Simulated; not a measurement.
BIr: the effect of target pressure

Crystal: BIr.

```
Ir B
1.0
     3.04211    0.00000    0.00000
    -1.52105    2.63454    0.00000
     0.00000    0.00000    2.70297
Ir B
1 1
Direct
  0.66667 0.33333 0.00000
  0.00000 0.00000 0.50000
```

The cell comes from a database or a generator and needn't be the stable form of this composition.

Alike in all runs:

```yaml
Program: an electronic-structure code
Task: relaxation of cell and atoms
Functional: PBEsol
Potentials_or_basis: all-electron LAPW, scalar-relativistic
Basis_error_allowed: 0.001 eV/atom
k_mesh: 10 × 10 × 10
Occupations: fermi-dirac, width 0.05 eV
Spin: no spin polarisation
```

Each run relaxes the cell or the atoms first.

```tsv
target pressure	relaxed volume (Å³/atom)
0 GPa	10.63
5 GPa	?
10 GPa	10.33
20 GPa	10.06
30 GPa	9.83
```

**Question.** What does the run with target pressure 5 GPa give?

**Answer.** Relaxed volume 10.47 Å³/atom.

Worked out: In Murnaghan's law V^(-B') rises as a straight line in P. The other rows fit best with B' = 4.0, V0 = 10.63 Å³/atom and B0 = 326 GPa, which gives 10.47 Å³/atom at 5 GPa, against the run's 10.47.

Time and hardware: 5 timed runs behind this (PBEsol cell relaxation; inputs of 2 atoms) needed 2.9 to 3.6 min of wall time each (median 3.4 min), on one thread of Intel Xeon at 2.5 GHz (Skylake/Cascade Lake). The hosts were shared with other jobs. The program was a development build.
